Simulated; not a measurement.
Relaxation of a periodic cell of 17 atoms, Mg8AuO8 (host MgO, host structure Fm-3m, interstitial Au), to a largest force component of 0.03 eV/Å in at most 60 steps.

These are results of an electronic-structure code, DFT PBE, scalar-relativistic, plane waves, PAW, not measurements. Settings: PAW set soft_1, cutoff 420 eV, k mesh 2x2x2, gaussian smearing 0.02 eV, spin collinear.

```xyz
17
Lattice="0.0000 4.2370 4.2370 4.2370 0.0000 4.2370 4.2370 4.2370 0.0000" Properties=species:S:1:pos:R:3
Mg 0.000 0.000 0.000
O 2.119 2.119 2.119
Mg 2.119 2.119 0.000
O 4.237 4.237 2.119
Mg 2.119 0.000 2.119
O 4.237 2.119 4.237
Mg 4.237 2.119 2.119
O 6.356 4.237 4.237
Mg 0.000 2.119 2.119
O 2.119 4.237 4.237
Mg 2.119 4.237 2.119
O 4.237 6.356 4.237
Mg 2.119 2.119 4.237
O 4.237 4.237 6.356
Mg 4.237 4.237 4.237
O 6.356 6.356 6.356
Au 3.154 5.208 5.303
```

Q: Where does it end, and by what steps?

A: The run converged. The force dipped under the threshold on the way, but the program's further checks kept it going. Limits of this set-up: coarse k mesh. After 7 steps the energy has fallen by 18.270 eV; Mg5 moved furthest, 0.35 Å. The start is strongly strained (largest force component 14 eV/Å).

| step | energy less start (eV) | largest force component (eV/Å) | accepted |
| --- | --- | --- | --- |
| 0 | 0.0000 | 14.330 | yes |
| 1 | -13.9809 | 4.964 | yes |
| 2 | -18.1807 | 0.748 | yes |
| 3 | -18.2636 | 0.181 | yes |
| 4 | -18.2692 | 0.043 | yes |
| 5 | -18.2699 | 0.022 | yes |
| 6 | -18.2702 | 0.022 | yes |
| 7 | -18.2703 | 0.020 | yes |

```xyz
17
Lattice="0.0000 4.2370 4.2370 4.2370 0.0000 4.2370 4.2370 4.2370 0.0000" Properties=species:S:1:pos:R:3
Mg 0.007 -0.007 -0.007
O 1.971 2.290 2.267
Mg 1.948 2.286 -0.171
O 4.224 4.243 2.107
Mg 1.919 -0.203 2.318
O 4.229 2.106 4.244
Mg 4.405 2.283 2.286
O 6.367 4.244 4.250
Mg 0.021 2.143 2.140
O 1.931 4.074 4.048
Mg 2.113 4.232 2.124
O 4.381 6.520 4.094
Mg 2.098 2.142 4.216
O 4.424 4.077 6.540
Mg 4.430 4.042 4.044
O 6.363 6.341 6.347
Au 3.168 5.239 5.300
```

The run took 26 s on 2 threads of Intel(R) Xeon(R) Platinum 8488C (Sapphire Rapids), on a shared host, peak memory 0.64 GiB.
